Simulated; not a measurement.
**H₂Br (doublet): one geometry, many settings at distance H1–H2 along a hydrogen transfer = 0.693 Å**

Aim: run H₂Br (doublet) at one geometry under a spread of methods and options, and see what each costs and gives.

Method: the settings change from run to run; program: unnamed code, Gaussian basis.

7 further runs of the same task are left out: 6 that didn't finish, 1 set aside as unsound or not needed.

## Step 1: The geometry

The geometry derives from fragments relaxed apart (PBE0/def2-TZVP) and kept rigid, so it is no stationary point. A hydrogen atom is moved between rigid fragments. No spin-orbit coupling is included. The filled d shell of Br may be among the frozen orbitals whatever the setting's name suggests; the logs give the count.

3 atoms, charge 0, spin multiplicity 2.

Atoms are counted from 1 here; the program's logs count them from 0.

Bond lengths: H1–H2 0.693 Å.

As a file:

```xyz
3
charge 0, multiplicity 2
H     0.0000    0.0000   -1.0947
H     0.0000    0.0000   -0.4017
Br    0.0000    0.0000    1.4963
```

## Step 2: CASCI(1,6)/6-31G

Input file in.yaml:

```yaml
crystal:
  periodic: [false, false, false]
  atoms:
    - {symbol: H, position_ang: [0.000000, 0.000000, -1.094667]}
    - {symbol: H, position_ang: [0.000000, 0.000000, -0.401667]}
    - {symbol: Br, position_ang: [0.000000, 0.000000, 1.496333]}
basis:
  gaussian: {orbitals: 6-31G}
magnetization: {spin_polarized: false, initial_magnetization: 1}
correlation: {active_space: {window: {electrons: 1, orbitals: 6}, fixed_orbitals: true}}
scf: {lower_state_search: light}
```

Launch:

```bash
$ dft run in.yaml --threads 1 --pin off --events-out ev --progress --plain --max-ram 2393MiB
```

Log:

```text
Functional definition: HF
  name "HF"
  cite "Fock, Z. Phys. 61, 126 (1930) doi:10.1007/BF01340294"
  parent pbe
  exchange = exact_x
  correlation = 0
323 factors; integrals over basis functions are off by at most 1.2e-3 eV
mean field evaluation 1: about -70018.0696 eV, gradient 7.6e0 eV
mean field evaluation 2: about -70018.0845 eV, gradient 7.7e0 eV
mean field evaluation 4: about -70018.7315 eV, gradient 1.1e0 eV
mean field evaluation 8: about -70018.7451 eV, gradient 7.1e-2 eV
mean field evaluation 16: about -70018.1855 eV, gradient 4.6e-2 eV
mean field evaluation 32: about -70018.7451 eV, gradient 7.6e-2 eV
mean field evaluation 64: about -70018.1856 eV, gradient 2.2e-6 eV
mean field -70018.74510050 eV, -2573.1414220335 hartree, gradient 2.1e-6 eV, S^2 0.750000; 9 other end points of the search recorded, 0 dependent functions left out
reference -70018.74510050 eV, -2573.1414220335 hartree; 19, 18 occupied and 14, 15 virtual orbitals, 323 factors
state -70018.74510050 eV, -2573.1414220335 hartree
Total energy: -70018.74510050 eV, -2573.1414220335 hartree
```

It took 0.63 s on 1 thread of Arm Neoverse V1, shared host.

From the report: 4 determinants; active occupations 1.00, 0.00, 0.00, 0.00, 0.00, 0.00. With so small a space the active step adds no correlation: the energy is the mean field's.

## Step 3: CCSD on UHF/6-31G

Input file in.yaml:

```yaml
crystal:
  periodic: [false, false, false]
  atoms:
    - {symbol: H, position_ang: [0.000000, 0.000000, -1.094667]}
    - {symbol: H, position_ang: [0.000000, 0.000000, -0.401667]}
    - {symbol: Br, position_ang: [0.000000, 0.000000, 1.496333]}
basis:
  gaussian: {orbitals: 6-31G}
magnetization: {spin_polarized: true, initial_magnetization: 1}
correlation: {method: ccsd, electrons: outside_noble_gas}
accuracy: high
```

The command is unchanged.

Log:

```text
Functional definition: HF
  name "HF"
  cite "Fock, Z. Phys. 61, 126 (1930) doi:10.1007/BF01340294"
  parent pbe
  exchange = exact_x
  correlation = 0
483 factors; integrals over basis functions are off by at most 4.9e-9 eV
mean field evaluation 1: about -70018.1677 eV, gradient 6.9e0 eV
mean field evaluation 2: about -70018.1704 eV, gradient 6.9e0 eV
mean field evaluation 4: about -70018.7929 eV, gradient 9.3e-1 eV
mean field evaluation 8: about -70018.8068 eV, gradient 5.6e-4 eV
mean field evaluation 16: about -70018.7906 eV, gradient 9.3e-1 eV
mean field evaluation 32: about -70018.4872 eV, gradient 1.2e0 eV
mean field evaluation 64: about -70018.1995 eV, gradient 3.4e-1 eV
mean field evaluation 96: about -70018.8067 eV, gradient 7.6e-2 eV
mean field -70018.80678076 eV, -2573.1436887410 hartree, gradient 1.0e-8 eV, S^2 0.757407; 7 other end points of the search recorded, 0 dependent functions left out
determinant -70018.80678076 eV, -2573.1436887410 hartree, with singles and doubles -70020.33797566 eV, -2573.1999591158 hartree
determinant -70018.20130026 eV, -2573.1214377431 hartree, with singles and doubles -70019.66562595 eV, -2573.1752507196 hartree
14 core orbitals not correlated: weight in the atoms' cores, before any rotation towards them, 1.000 or more for the frozen orbitals, at most 0.000 for the correlated occupied ones
reference -70018.80678076 eV, -2573.1436887410 hartree; 5, 4 occupied and 14, 15 virtual orbitals, 483 factors
second order -1.21622607 eV of doubles, -0.00000000 eV of singles
cycle   1  -1.54145646 eV  change   -2.0e-1 eV  update   9.3e-3
cycle   2  -1.54651208 eV  change   -5.1e-3 eV  update   2.7e-3
cycle   3  -1.54798461 eV  change   -1.5e-3 eV  update   8.5e-4
cycle   4  -1.54831646 eV  change   -3.3e-4 eV  update   2.8e-4
cycle   5  -1.54840330 eV  change   -8.7e-5 eV  update   1.0e-4
cycle   6  -1.54841327 eV  change   -1.0e-5 eV  update   3.2e-5
cycle   7  -1.54841320 eV  change    7.2e-8 eV  update   1.1e-5
cycle   8  -1.54841323 eV  change   -3.9e-8 eV  update   2.4e-6
cycle   9  -1.54841307 eV  change    1.6e-7 eV  update   5.3e-7
cycle  10  -1.54841300 eV  change    7.3e-8 eV  update   1.4e-7
cycle  11  -1.54841299 eV  change    8.5e-9 eV  update   3.9e-8
cycle  12  -1.54841299 eV  change   -1.5e-9 eV  update   1.4e-8
cycle  13  -1.54841299 eV  change    5.3e-9 eV  update   2.5e-8
cycle  14  -1.54841299 eV  change   -3.3e-9 eV  update   8.4e-9
cycle  15  -1.54841299 eV  change   -1.2e-9 eV  update   1.5e-9
cycle  16  -1.54841299 eV  change  -5.8e-11 eV  update  3.5e-10
Total energy: -70020.35519375 eV, -2573.2005918688 hartree
```

Wall time 1.4 s (1 thread of Arm Neoverse V1, shared host).

From the report: ⟨S²⟩ of the determinant 0.757 (pure doublet: 0.75); correlation -1.5484 eV; T1 0.007; largest double amplitude 0.05.

## Step 4: CCSD on UHF/6-31G

Edit in.yaml of step 3 so:

```diff
@@ -9,3 +9,3 @@
 magnetization: {spin_polarized: true, initial_magnetization: 1}
-correlation: {method: ccsd, electrons: outside_noble_gas}
-accuracy: high
+correlation: {method: ccsd, electrons: valence}
+scf: {omitted_lower_state_checks: [cluster_reference]}
```

Same command.

Log:

```text
Functional definition: HF
  name "HF"
  cite "Fock, Z. Phys. 61, 126 (1930) doi:10.1007/BF01340294"
  parent pbe
  exchange = exact_x
  correlation = 0
these checks for a lower state are left out or cut short: cluster_reference
323 factors; integrals over basis functions are off by at most 1.2e-3 eV
mean field evaluation 1: about -70018.1524 eV, gradient 6.9e0 eV
mean field evaluation 2: about -70018.1678 eV, gradient 6.9e0 eV
mean field evaluation 4: about -70018.7928 eV, gradient 9.3e-1 eV
mean field evaluation 8: about -70018.8067 eV, gradient 5.5e-4 eV
mean field evaluation 16: about -70018.2012 eV, gradient 9.5e-4 eV
mean field evaluation 32: about -70017.7313 eV, gradient 7.0e0 eV
mean field evaluation 64: about -70018.2012 eV, gradient 1.5e-5 eV
mean field -70018.80667537 eV, -2573.1436848682 hartree, gradient 4.7e-6 eV, S^2 0.757407; 9 other end points of the search recorded, 0 dependent functions left out
9 core orbitals not correlated: weight in the atoms' cores, before any rotation towards them, 1.000 or more for the frozen orbitals, at most 0.000 for the correlated occupied ones
reference -70018.80667537 eV, -2573.1436848682 hartree; 10, 9 occupied and 14, 15 virtual orbitals, 323 factors
second order -4.86748672 eV of doubles, -0.00000000 eV of singles
cycle   1  -4.82981210 eV  change    3.8e-2 eV  update   3.6e-2
cycle   2  -4.96409830 eV  change   -1.3e-1 eV  update   1.3e-2
cycle   3  -4.96033990 eV  change    3.8e-3 eV  update   4.6e-3
cycle   4  -4.96187936 eV  change   -1.5e-3 eV  update   2.0e-3
cycle   5  -4.96298606 eV  change   -1.1e-3 eV  update   6.0e-4
cycle   6  -4.96265493 eV  change    3.3e-4 eV  update   2.2e-4
cycle   7  -4.96267096 eV  change   -1.6e-5 eV  update   6.3e-5
cycle   8  -4.96267956 eV  change   -8.6e-6 eV  update   1.6e-5
Total energy: -70023.76935494 eV, -2573.3260599783 hartree
Checks for a lower state left out: cluster_reference
```

Run time: 1 s. Hardware: 1 thread of Arm Neoverse V1, shared host.

From the report: ⟨S²⟩ of the determinant 0.757 (pure doublet: 0.75); correlation -4.9627 eV; T1 0.005; largest double amplitude 0.05.

## Step 5: CCSD(T) on ROHF/6-31G

Input file in.yaml:

```yaml
crystal:
  periodic: [false, false, false]
  atoms:
    - {symbol: H, position_ang: [0.000000, 0.000000, -1.094667]}
    - {symbol: H, position_ang: [0.000000, 0.000000, -0.401667]}
    - {symbol: Br, position_ang: [0.000000, 0.000000, 1.496333]}
basis:
  gaussian: {orbitals: 6-31G}
magnetization: {spin_polarized: false, initial_magnetization: 1}
correlation: {method: ccsd_t, electrons: outside_noble_gas, diis_vectors: 4}
accuracy: high
output: {forces: true}
```

Same command.

Log:

```text
Functional definition: HF
  name "HF"
  cite "Fock, Z. Phys. 61, 126 (1930) doi:10.1007/BF01340294"
  parent pbe
  exchange = exact_x
  correlation = 0
483 factors; integrals over basis functions are off by at most 4.9e-9 eV
mean field evaluation 1: about -70018.0847 eV, gradient 7.7e0 eV
mean field evaluation 2: about -70018.0871 eV, gradient 7.7e0 eV
mean field evaluation 4: about -70018.7320 eV, gradient 1.1e0 eV
mean field evaluation 8: about -70018.7452 eV, gradient 4.1e-5 eV
mean field evaluation 16: about -70018.7295 eV, gradient 1.1e0 eV
mean field evaluation 32: about -70018.2334 eV, gradient 4.5e-1 eV
mean field evaluation 64: about -70018.1856 eV, gradient 1.4e-1 eV
mean field evaluation 96: about -70018.7452 eV, gradient 2.9e-4 eV
mean field -70018.74520593 eV, -2573.1414259077 hartree, gradient 2.8e-8 eV, S^2 0.750000; 7 other end points of the search recorded, 0 dependent functions left out
mean field evaluation 128: about -70018.2468 eV, gradient 5.2e-1 eV
determinant -70018.74520593 eV, -2573.1414259077 hartree, with singles and doubles -70020.33634392 eV, -2573.1998991503 hartree
determinant -70018.18571459 eV, -2573.1208649801 hartree, with singles and doubles -70019.66498043 eV, -2573.1752269971 hartree
14 core orbitals not correlated: weight in the atoms' cores, before any rotation towards them, 1.000 or more for the frozen orbitals, at most 0.000 for the correlated occupied ones
reference -70018.74520593 eV, -2573.1414259077 hartree; 5, 4 occupied and 14, 15 virtual orbitals, 483 factors
second order -1.23279452 eV of doubles, -0.03421065 eV of singles
cycle   1  -1.60300227 eV  change   -1.9e-1 eV  update   8.4e-3
cycle   2  -1.60768914 eV  change   -4.7e-3 eV  update   2.3e-3
cycle   3  -1.60888417 eV  change   -1.2e-3 eV  update   8.4e-4
cycle   4  -1.60914779 eV  change   -2.6e-4 eV  update   3.1e-4
cycle   5  -1.60923948 eV  change   -9.2e-5 eV  update   1.1e-4
cycle   6  -1.60925868 eV  change   -1.9e-5 eV  update   2.5e-5
cycle   7  -1.60926450 eV  change   -5.8e-6 eV  update   7.9e-6
cycle   8  -1.60926464 eV  change   -1.5e-7 eV  update   1.9e-6
cycle   9  -1.60926448 eV  change    1.6e-7 eV  update   5.8e-7
cycle  10  -1.60926431 eV  change    1.7e-7 eV  update   1.9e-7
cycle  11  -1.60926423 eV  change    8.1e-8 eV  update   7.5e-8
cycle  12  -1.60926421 eV  change    2.4e-8 eV  update   3.8e-8
cycle  13  -1.60926420 eV  change    6.4e-9 eV  update   2.0e-8
cycle  14  -1.60926419 eV  change    1.0e-8 eV  update   9.5e-9
cycle  15  -1.60926417 eV  change    1.7e-8 eV  update   2.6e-8
cycle  16  -1.60926417 eV  change   8.9e-10 eV  update   8.3e-9
cycle  17  -1.60926417 eV  change  -4.2e-10 eV  update   1.8e-9
cycle  18  -1.60926417 eV  change  -1.6e-10 eV  update  4.7e-10
perturbative correction -0.01293867 eV, -0.0004754874 hartree
the calculation of the forces begins
Total energy: -70020.36740877 eV, -2573.2010407627 hartree
Atom 0 at     0.000000     0.000000    -1.094667 Å, force     0.000000     0.000000    -2.897793 eV/Å
Atom 1 at     0.000000     0.000000    -0.401667 Å, force     0.000000     0.000000     1.377625 eV/Å
Atom 2 at     0.000000     0.000000     1.496333 Å, force    -0.000000    -0.000000     1.520168 eV/Å
Dipole moment:    -0.000000    -0.000000    -0.145490 e Å
```

Wall time 2.3 s (1 thread of Arm Neoverse V1, shared host).

From the report: correlation -1.6222 eV; T1 0.014; largest double amplitude 0.05.

## Step 6: HF/6-31G*

Input file in.yaml:

```yaml
crystal:
  periodic: [false, false, false]
  atoms:
    - {symbol: H, position_ang: [0.000000, 0.000000, -1.094667]}
    - {symbol: H, position_ang: [0.000000, 0.000000, -0.401667]}
    - {symbol: Br, position_ang: [0.000000, 0.000000, 1.496333]}
basis:
  gaussian: {orbitals: "6-31G*"}
magnetization: {spin_polarized: true, initial_magnetization: 1}
hamiltonian: {xc: hf}
output: {orbitals: {seedname: orbitals}}
```

Launched as before.

Log:

```text
Functional definition: HF
  name "HF"
  cite "Fock, Z. Phys. 61, 126 (1930) doi:10.1007/BF01340294"
  parent pbe
  exchange = exact_x
  correlation = 0
395 factors; integrals over basis functions are off by at most 1.1e-3 eV
mean field evaluation 1: about -70019.4093 eV, gradient 7.2e0 eV
mean field evaluation 2: about -70019.4187 eV, gradient 7.2e0 eV
mean field evaluation 4: about -70020.0852 eV, gradient 1.2e0 eV
mean field evaluation 8: about -70020.1056 eV, gradient 8.9e-4 eV
mean field evaluation 16: about -70019.8532 eV, gradient 6.6e-1 eV
mean field evaluation 32: about -70018.3178 eV, gradient 1.3e1 eV
mean field evaluation 64: about -70020.1049 eV, gradient 1.9e-1 eV
mean field -70020.10564712 eV, -2573.1914211994 hartree, gradient 1.1e-5 eV, S^2 0.761710; 3 other end points of the search recorded, 0 dependent functions left out
reference -70020.10564712 eV, -2573.1914211994 hartree; 19, 18 occupied and 20, 21 virtual orbitals, 395 factors
Total energy: -70020.10564712 eV, -2573.1914211994 hartree
```

It took 0.75 s on 1 thread of Arm Neoverse V1, shared host.

From the report: ⟨S²⟩ of the determinant 0.762 (pure doublet: 0.75).

## Step 7: CASCI(3,3)/def2-mTZVP

Input file in.yaml:

```yaml
crystal:
  periodic: [false, false, false]
  atoms:
    - {symbol: H, position_ang: [0.000000, 0.000000, -1.094667]}
    - {symbol: H, position_ang: [0.000000, 0.000000, -0.401667]}
    - {symbol: Br, position_ang: [0.000000, 0.000000, 1.496333]}
basis:
  gaussian: {orbitals: def2-mTZVP}
magnetization: {spin_polarized: false, initial_magnetization: 1}
correlation: {active_space: {window: {electrons: 3, orbitals: 3}, fixed_orbitals: true}}
output: {forces: true}
```

Launched as before.

Log:

```text
Functional definition: HF
  name "HF"
  cite "Fock, Z. Phys. 61, 126 (1930) doi:10.1007/BF01340294"
  parent pbe
  exchange = exact_x
  correlation = 0
393 factors; integrals over basis functions are off by at most 1.6e-3 eV
mean field evaluation 1: about -70027.6851 eV, gradient 7.3e0 eV
mean field evaluation 2: about -70027.7372 eV, gradient 7.5e0 eV
mean field evaluation 4: about -70028.3696 eV, gradient 1.2e0 eV
mean field evaluation 8: about -70028.3873 eV, gradient 1.2e-1 eV
mean field evaluation 16: about -70027.8374 eV, gradient 5.6e-2 eV
mean field evaluation 32: about -70028.3875 eV, gradient 5.9e-2 eV
mean field evaluation 64: about -70027.8369 eV, gradient 8.5e-7 eV
mean field -70028.38754680 eV, -2573.4957753990 hartree, gradient 3.7e-6 eV, S^2 0.750000; 9 other end points of the search recorded, 0 dependent functions left out
reference -70028.38754680 eV, -2573.4957753990 hartree; 19, 18 occupied and 23, 24 virtual orbitals, 393 factors
state -70028.38789618 eV, -2573.4957882383 hartree
the calculation of the forces begins
WARN: the results are in doubt because the space or a class takes a part of the degenerate orbitals at -11.9579 eV
Total energy: -70028.38789618 eV, -2573.4957882383 hartree
Atom 0 at     0.000000     0.000000    -1.094667 Å, force    -0.000000    -0.000000    -2.227574 eV/Å
Atom 1 at     0.000000     0.000000    -0.401667 Å, force    -0.000000    -0.000000     0.503344 eV/Å
Atom 2 at     0.000000     0.000000     1.496333 Å, force     0.000000     0.000000     1.724230 eV/Å
Dipole moment:    -0.000000    -0.000000    -0.107841 e Å
In doubt: the space or a class takes a part of the degenerate orbitals at -11.9579 eV
```

Run time: 1.2 s. Hardware: 1 thread of Arm Neoverse V1, shared host.

From the report: 4 determinants; active occupations 2.00, 1.00, 0.00. Mind the lines of doubt at the end of the log.

## Step 8: BCCD(T) on UHF/6-31G

Input file in.yaml:

```yaml
crystal:
  periodic: [false, false, false]
  atoms:
    - {symbol: H, position_ang: [0.000000, 0.000000, -1.094667]}
    - {symbol: H, position_ang: [0.000000, 0.000000, -0.401667]}
    - {symbol: Br, position_ang: [0.000000, 0.000000, 1.496333]}
basis:
  gaussian: {orbitals: 6-31G}
magnetization: {spin_polarized: true, initial_magnetization: 1}
correlation: {method: bccd_t, electrons: all}
scf: {omitted_lower_state_checks: [cluster_reference]}
```

The command is unchanged.

Log:

```text
Functional definition: HF
  name "HF"
  cite "Fock, Z. Phys. 61, 126 (1930) doi:10.1007/BF01340294"
  parent pbe
  exchange = exact_x
  correlation = 0
these checks for a lower state are left out or cut short: cluster_reference
323 factors; integrals over basis functions are off by at most 1.2e-3 eV
mean field evaluation 1: about -70018.1524 eV, gradient 6.9e0 eV
mean field evaluation 2: about -70018.1678 eV, gradient 6.9e0 eV
mean field evaluation 4: about -70018.7928 eV, gradient 9.3e-1 eV
mean field evaluation 8: about -70018.8067 eV, gradient 5.5e-4 eV
mean field evaluation 16: about -70018.2012 eV, gradient 9.5e-4 eV
mean field evaluation 32: about -70017.7313 eV, gradient 7.0e0 eV
mean field evaluation 64: about -70018.2012 eV, gradient 1.5e-5 eV
mean field -70018.80667537 eV, -2573.1436848682 hartree, gradient 4.7e-6 eV, S^2 0.757407; 9 other end points of the search recorded, 0 dependent functions left out
reference -70018.80667537 eV, -2573.1436848682 hartree; 19, 18 occupied and 14, 15 virtual orbitals, 323 factors
second order -6.26166218 eV of doubles, -0.00000000 eV of singles
cycle   1  -6.01380267 eV  change    2.5e-1 eV  update   4.0e-2
cycle   2  -6.18178274 eV  change   -1.7e-1 eV  update   1.4e-2
cycle   3  -6.18557465 eV  change   -3.8e-3 eV  update   6.3e-3
cycle   4  -6.18115513 eV  change    4.4e-3 eV  update   2.5e-3
cycle   5  -6.18489832 eV  change   -3.7e-3 eV  update   8.3e-4
cycle   6  -6.18436718 eV  change    5.3e-4 eV  update   3.1e-4
cycle   7  -6.18423079 eV  change    1.4e-4 eV  update   1.0e-4
cycle   8  -6.18430149 eV  change   -7.1e-5 eV  update   2.6e-5
cycle   9  -6.18429461 eV  change    6.9e-6 eV  update   5.2e-6
perturbative correction -0.05779455 eV, -0.0021239104 hartree
Total energy: -70025.04876453 eV, -2573.3730774137 hartree
Checks for a lower state left out: cluster_reference
```

Wall time 2.3 s (1 thread of Arm Neoverse V1, shared host).

From the report: ⟨S²⟩ of the determinant 0.757 (pure doublet: 0.75); correlation -6.2421 eV; largest double amplitude 0.05.

## Step 9: The runs in one table

Where basis and cores are those of an earlier FCI/6-31G run (-70020.3696 eV), and the state is the same kind, the miss against it is given. † marks a result that the program doubts.

```tsv
level	correlated	functions	energy (eV)	from FCI (meV)	time
CASCI(1,6)/6-31G		33	-70018.7451	1624.5	0.63 s
CCSD on UHF/6-31G	outside noble gas	33	-70020.3552	14.4	1.4 s
CCSD on UHF/6-31G	valence	33	-70023.7694		1 s
CCSD(T) on ROHF/6-31G	outside noble gas	33	-70020.3674	2.2	2.3 s
HF/6-31G*		39	-70020.1056		0.75 s
CASCI(3,3)/def2-mTZVP †		42	-70028.3879		1.2 s
BCCD(T) on UHF/6-31G	all	33	-70025.0488		2.3 s
```

## Step 10: Results

| quantity | value |
| --- | --- |
| runs | 7 |
| quickest | CASCI(1,6)/6-31G, 0.63 s |
| slowest | CCSD(T) on ROHF/6-31G, 2.3 s |

What this shows: Total energies in different bases, with other cores or another treatment of relativity can't be set against each other. CCSD(T) on ROHF/6-31G took 4 times as long as CASCI(1,6)/6-31G; the jobs differ in more than the method. Among the correlated runs with a miss given, it spans +2 to +14 meV. Hartree-Fock, CASSCF and CASCI lack dynamic correlation by design.
